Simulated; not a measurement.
**Ge3SbSe: a closer look at a trial structure**

The task, for Ge3SbSe: compute bands, density of states and charges.

Computed with an electronic-structure code (DFT PBE, scalar-relativistic, plane waves, PAW, unless a step's input says otherwise).

1 further run of the same task is left out (set aside as unsound or not needed).

### Step 1. Starting point

Symmetry: Pm-3m, No. 221, cubic system. The conventional cell has a = 5.157 Å, b = 5.157 Å, c = 5.157 Å, α = 90.00°, β = 90.00°, γ = 90.00°. Ge (site symmetry 4/mmm) is surrounded by 2 Se at 2.58 Å. Sb (site symmetry m-3m) has 12 Ge at 3.65 Å as nearest neighbours. Se (site symmetry m-3m) is surrounded by 6 Ge at 2.58 Å.

Coordinates:

```cif
data_structure
_symmetry_space_group_name_H-M 'Pm-3m'
_symmetry_Int_Tables_number 221
_cell_length_a 5.1574
_cell_length_b 5.1574
_cell_length_c 5.1574
_cell_angle_alpha 90.000
_cell_angle_beta 90.000
_cell_angle_gamma 90.000
_cell_volume 137.18
loop_
_atom_site_label
_atom_site_type_symbol
_atom_site_symmetry_multiplicity
_atom_site_Wyckoff_symbol
_atom_site_fract_x
_atom_site_fract_y
_atom_site_fract_z
_atom_site_occupancy
Ge1 Ge 3 d 0.50000 0.00000 0.00000 1
Sb1 Sb 1 b 0.50000 0.50000 0.50000 1
Se1 Se 1 a 0.00000 0.00000 0.00000 1
```

The cell was relaxed beforehand at this level, from a database cell with other species swapped in; it is a trial structure. At a tolerance of 0.05 Å it has space group Pm-3m (No. 221); it has 27.44 Å³/atom, an uncorrected energy of +0.59 eV/atom over the elements.

### Step 2. Static run: bands, density of states and charges

Input file input.yaml:

```yaml
crystal:
  lattice:
    - [5.1574187635, 0.0, 0.0]
    - [0.0, 5.1574187635, 0.0]
    - [0.0, 0.0, 5.1574187635]
  atoms:
    - { symbol: Ge, position: [0.5, 0.0, 0.0] }
    - { symbol: Ge, position: [0.0, 0.5, 0.0] }
    - { symbol: Ge, position: [0.0, 0.0, 0.5] }
    - { symbol: Sb, position: [0.5, 0.5, 0.5] }
    - { symbol: Se, position: [0.0, 0.0, 0.0] }
basis:
  ecutwfc: 420
kpoints:
  mp_grid: { grid: [8, 8, 8] }
  band_path:
    path:
      - [[0.0, 0.0, 0.0], [0.0, 0.5, 0.0], [0.5, 0.5, 0.0], [0.0, 0.0, 0.0], [0.5, 0.5, 0.5], [0.0, 0.5, 0.0]]
      - [[0.5, 0.5, 0.5], [0.5, 0.5, 0.0]]
    npoints: 14
hamiltonian:
  xc: pbe
scf:
  occupations: { method: gaussian, width: 0.1 }
  n_extra_bands: 12
output:
  forces: true
  stress: true
  eigenvalues: true
  populations: true
  dos: { projected: true, de: 0.02, nscf_kmesh: { grid: [10, 10, 10] } }
  bader: true
  write_density: true
  write_potential: true
  elf: true
  volumetric_format: npy
```

Started as:

```
$ dft run input.yaml --threads 1 --pin off --max-ram 2560MiB --backend cpu --events-out ev --progress --plain --runs-dir out
```

The program printed (excerpt; [...] marks lines left out):

```text
Warning: RAYON_NUM_THREADS=1 ignored (pool sized by the plan → 1); use --threads N
scf.n_extra_bands = 12 over 37 filled bands (N_el = 73.0): the run solves 49 bands
[...]
Pseudopotentials: kind: paw
Pseudopotential: Ge, paw, valence charge 14, recommended cutoff 420 eV (normal), Ge.paw
Pseudopotential: Sb, paw, valence charge 15, recommended cutoff 420 eV (normal), Sb.paw
Pseudopotential: Se, paw, valence charge 16, recommended cutoff 420 eV (normal), Se.paw
Functional definition: PBE
[...]
Crystal: 5 atoms, lattice volume = 137.182 Å³
Basis set: ecut = 420 eV, 2721 PW (Γ), exchange–correlation on 72×72×72 points (8 copies of the dense FFT grid, shifted against one another)
Bands: 49, of which v1, the nominal top of the filled ones, is band 37 counted from 1 (36 counted from 0)
Symmetry: 48 space group operations
Space group: Pm-3m (ITA 221), of the structure as read, at distance tolerance 5.2e-5 Å
k-points: 35 of 512
[...]
SCF iter   1: F=—  HF=-24835.596896 eV  |F-HF|=—  |Δ(HF+E_count)|=         —  Δρ=4.06e-3  dr2=7.93e-2  ethr=1.77e-3  ⟨swp⟩=6.8  Hψ=6813  notcnv=0  defer=19
[...]
SCF iter   9: F=-24835.573809 eV  HF=-24835.573809 eV  |F-HF|=1.05e-8  |Δ(HF+E_count)|=   1.94e-7  Δρ=3.98e-6  dr2=2.48e-8  ethr=1.37e-10  ⟨swp⟩=14.0  Hψ=11480  notcnv=0
[...]
NSCF: frozen V_eff on 86 k-points
NSCF: frozen V_eff on 56 k-points
SCF converged after 9 iterations
Free energy (F): -24835.573809 eV
[...]
E sigma→0 (E₀):  -24835.568523 eV
Entropy (-TS):   -0.010572 eV (-2.114 meV/atom)
Fermi energy:    7.708381 eV
[...]
--- Forces (eV/Å), atoms counted from 1 ---
  atom   1  Ge     0.00000000    -0.00000000    -0.00000000
  atom   2  Ge     0.00000000     0.00000000    -0.00000000
  atom   3  Ge     0.00000000     0.00000000     0.00000000
  atom   4  Sb     0.00000000     0.00000000     0.00000000
  atom   5  Se    -0.00000000     0.00000000    -0.00000000
[...]
--- Stress (GPa, compression-positive) ---
        0.012678      -0.000000      -0.000000
        0.000000       0.012678       0.000000
       -0.000000       0.000000       0.012678
  P = ⅓ Tr σ = 0.0127 GPa (0.127 kbar)
--- Band table (eV; the first three rows and the last of 35) ---
[...]
--- Löwdin populations: 5 sites ---
  site symbol       q [e]
     0     Ge     13.9679
     1     Ge     13.9679
     2     Ge     13.9679
     3     Sb     15.0150
     4     Se     15.9042
  spilling = 0.002426 (of n_electrons = 73.000000)
--- Bader charges: 5 sites ---
  site symbol  charge [e]  shift [e]
     0     Ge      0.3407     0.0006
     1     Ge      0.3407     0.0006
     2     Ge      0.3407     0.0006
     3     Sb     -0.2242     0.0000
     4     Se     -0.7980     0.0017
  estimated error of the sums over rays = 5.6e-4 e
```

It took 60 s on 1 thread of Arm Neoverse V2, shared host; peak memory 0.6 GiB.

By site:

| atom | Löwdin electrons | Bader charge (e) | Bader volume (Å³) |
| --- | --- | --- | --- |
| Ge1 | 13.97 | +0.34 | 24.9 |
| Ge2 | 13.97 | +0.34 | 24.9 |
| Ge3 | 13.97 | +0.34 | 24.9 |
| Sb4 | 15.02 | -0.22 | 40.1 |
| Se5 | 15.90 | -0.80 | 22.5 |

The Löwdin counts miss 0.18 of the 73 electrons, which the atomic orbitals do not span, so they are no charges.

From bands.tsv, the levels nearest the Fermi level at the path's corners, in eV from the Fermi level:

```
point  band 33  band 34  band 35  band 36  band 37  band 38  band 39  band 40
    Γ    -5.79    -1.34    -1.34    -1.34     0.98     0.98     0.98     3.38
    X    -1.84    -1.84    -0.89    -0.24    -0.17     0.76     0.76     1.21
    M    -1.88    -1.65    -0.70    -0.70    -0.61    -0.47    -0.47     1.04
    Γ    -5.79    -1.34    -1.34    -1.34     0.98     0.98     0.98     3.38
    R    -3.73    -0.49    -0.49    -0.49     1.11     1.11     1.78     2.65
    X    -1.84    -1.84    -0.89    -0.24    -0.17     0.76     0.76     1.21
    R    -3.73    -0.49    -0.49    -0.49     1.11     1.11     1.78     2.65
    M    -1.88    -1.65    -0.70    -0.70    -0.61    -0.47    -0.47     1.04
```

Counts of states by energy window (eV from the Fermi level), total and by projection:

```
from  to  total  Ge 4s  Ge 4p  Sb 5p  Se 4p
  -8  -7   2.17   1.40   0.09   0.05   0.24
  -7  -6   0.30   0.14   0.01   0.01   0.04
  -6  -5   1.42   0.14   0.52   0.02   0.71
  -5  -4   1.12   0.23   0.36   0.02   0.46
  -4  -3   1.42   0.20   0.63   0.24   0.31
  -3  -2   2.85   0.26   1.33   0.75   0.41
  -2  -1   3.95   0.39   1.46   1.32   0.65
  -1   0   2.25   0.21   0.96   0.61   0.36
   0   1   3.46   0.04   2.62   0.55   0.08
   1   2   3.89   0.05   2.72   0.79   0.11
   2   3   3.84   0.05   2.48   0.93   0.16
   3   4   2.33   0.05   1.39   0.50   0.27
   4   5   1.14   0.03   0.37   0.02   0.17
   5   6   2.31   0.03   0.57   0.01   0.29
```

Below -8 eV lie 58 or so more states.

Density in a lattice plane of the grid's cell (edges 5.16 and 5.16 Å, at 0.000 of the third edge), which holds Ge and Se.

Ten even steps from ' ' (0.02 e/Å³) to '@' (56.22 e/Å³):
```
==--..                --==--                ..--
..                                              
                                                
                                                
                                                
                                                
                                                
                                                
==--                                          --
@@++..                                      ..++
==--                                          --
                                                
                                                
                                                
                                                
                                                
                                                
..                                              
==--..                --==--                ..--
%%++..              ..++@@++..              ..++
```
Columns run along the first of these edges and rows up along the second, over one cell in 24 and 20 even steps from the bottom left corner. Atoms in the plane (fractional): Ge at (0.50, 0.00), Ge at (0.00, 0.50), Se at (0.00, 0.00).

ELF in the same plane.

Values, 12 rows by 12 columns:
```
0.48 0.69 0.73 0.46 0.39 0.27 0.10 0.27 0.39 0.46 0.73 0.69
0.77 0.73 0.57 0.29 0.35 0.45 0.45 0.45 0.35 0.29 0.57 0.73
0.52 0.46 0.29 0.14 0.19 0.42 0.50 0.42 0.19 0.14 0.29 0.46
0.39 0.39 0.35 0.19 0.11 0.16 0.21 0.16 0.11 0.19 0.35 0.39
0.09 0.27 0.45 0.42 0.16 0.09 0.09 0.09 0.16 0.42 0.45 0.27
0.36 0.10 0.45 0.50 0.21 0.09 0.07 0.09 0.21 0.50 0.45 0.10
0.09 0.27 0.45 0.42 0.16 0.09 0.09 0.09 0.16 0.42 0.45 0.27
0.39 0.39 0.35 0.19 0.11 0.16 0.21 0.16 0.11 0.19 0.35 0.39
0.52 0.46 0.29 0.14 0.19 0.42 0.50 0.42 0.19 0.14 0.29 0.46
0.77 0.73 0.57 0.29 0.35 0.45 0.45 0.45 0.35 0.29 0.57 0.73
0.48 0.69 0.73 0.46 0.39 0.27 0.10 0.27 0.39 0.46 0.73 0.69
0.10 0.48 0.77 0.52 0.39 0.09 0.36 0.09 0.39 0.52 0.77 0.48
```
Columns run along the first of these edges and rows up along the second, over one cell in 12 and 12 even steps from the bottom left corner. Atoms in the plane (fractional): Ge at (0.50, 0.00), Ge at (0.00, 0.50), Se at (0.00, 0.00).

Both are smooth fields of the valence electrons: close to the nuclei they are not physical.

Outside the cores ELF peaks at 0.78 in the shell around Se, 0.8 Å from Se; 0.54 beside Sb, off the lines to its neighbours, 1.4 Å from Sb; 0.53 beside Ge, off the lines to its neighbours, 1.3 Å from Ge.

### Step 3. Variant: xc_grid 1

Input file input.yaml:

```yaml
crystal:
  lattice:
    - [5.1574187635, 0.0, 0.0]
    - [0.0, 5.1574187635, 0.0]
    - [0.0, 0.0, 5.1574187635]
  atoms:
    - { symbol: Ge, position: [0.5, 0.0, 0.0] }
    - { symbol: Ge, position: [0.0, 0.5, 0.0] }
    - { symbol: Ge, position: [0.0, 0.0, 0.5] }
    - { symbol: Sb, position: [0.5, 0.5, 0.5] }
    - { symbol: Se, position: [0.0, 0.0, 0.0] }
basis:
  ecutwfc: 420
  xc_grid: 1
kpoints:
  mp_grid: { grid: [8, 8, 8] }
hamiltonian:
  xc: pbe
scf:
  occupations: { method: gaussian, width: 0.1 }
output:
  forces: true
  eigenvalues: true
  stress: true
```

Started as:

```
$ dft run input.yaml --threads 1 --pin off --max-ram 2560MiB --backend cpu --events-out ev --progress --plain --runs-dir out
```

The program printed (excerpt; [...] marks lines left out):

```text
Warning: RAYON_NUM_THREADS=1 ignored (pool sized by the plan → 1); use --threads N
[...]
Pseudopotentials: kind: paw
Pseudopotential: Ge, paw, valence charge 14, recommended cutoff 420 eV (normal), Ge.paw
Pseudopotential: Sb, paw, valence charge 15, recommended cutoff 420 eV (normal), Sb.paw
Pseudopotential: Se, paw, valence charge 16, recommended cutoff 420 eV (normal), Se.paw
Functional definition: PBE
[...]
Crystal: 5 atoms, lattice volume = 137.182 Å³
Basis set: ecut = 420 eV, 2721 PW (Γ)
Bands: 44, of which v1, the nominal top of the filled ones, is band 37 counted from 1 (36 counted from 0)
Symmetry: 48 space group operations
Space group: Pm-3m (ITA 221), of the structure as read, at distance tolerance 5.2e-5 Å
k-points: 35 of 512
[...]
SCF iter   1: F=—  HF=-24835.597078 eV  |F-HF|=—  |Δ(HF+E_count)|=         —  Δρ=4.09e-3  dr2=8.00e-2  ethr=1.77e-3  ⟨swp⟩=6.4  Hψ=5714  notcnv=0
[...]
SCF iter   9: F=-24835.573810 eV  HF=-24835.573810 eV  |F-HF|=7.12e-9  |Δ(HF+E_count)|=   1.94e-7  Δρ=3.76e-6  dr2=2.17e-8  ethr=1.37e-10  ⟨swp⟩=9.1  Hψ=5685  notcnv=0
[...]
SCF converged after 9 iterations
Free energy (F): -24835.573810 eV
[...]
E sigma→0 (E₀):  -24835.568525 eV
Entropy (-TS):   -0.010572 eV (-2.114 meV/atom)
Fermi energy:    7.708387 eV
[...]
--- Forces (eV/Å), atoms counted from 1 ---
  atom   1  Ge     0.00000000    -0.00000000    -0.00000000
  atom   2  Ge     0.00000000     0.00000000    -0.00000000
  atom   3  Ge     0.00000000     0.00000000     0.00000000
  atom   4  Sb     0.00000000     0.00000000     0.00000000
  atom   5  Se    -0.00000000     0.00000000    -0.00000000
[...]
--- Stress (GPa, compression-positive) ---
        0.012816       0.000000      -0.000000
       -0.000000       0.012816       0.000000
        0.000000       0.000000       0.012816
  P = ⅓ Tr σ = 0.0128 GPa (0.128 kbar)
--- Band table (eV; the first three rows and the last of 35) ---
[...]
```

Run time: 10 s. Hardware: 1 thread of Arm Neoverse V2, shared host; peak memory 0.47 GiB.

| run | ending | energy change | pressure (GPa) | gap (eV) | force (eV/Å) | cycles | time |
| --- | --- | --- | --- | --- | --- | --- | --- |
| step 2 | converged | 0 | 0.0 | 0.00 | 0.00 | 9 | 60 s |
| variant | converged | 0.0 meV/atom | 0.0 | 0.00 | 0.00 | 9 | 10 s |

Changing the numerical grids leaves the energy as it was (0.0 meV/atom).

### Step 4. Results

```
                 quantity                           value
                      gap                    none (metal)
states at the Fermi level            2.14 per eV per cell
            Bader charges  Ge +0.34, Sb -0.22, Se -0.80 e
```

What this shows: It comes out metallic. Of the projected weight within 0.25 eV of the Fermi level, the largest part is Ge 4p (70 %). Bader charges reach 0.8 e, so charge transfer in this metal is moderate. Spin-orbit coupling is left out, which matters for the bands of Sb. Spin polarisation is off in the runs that give these values; a magnetic solution could lie lower.
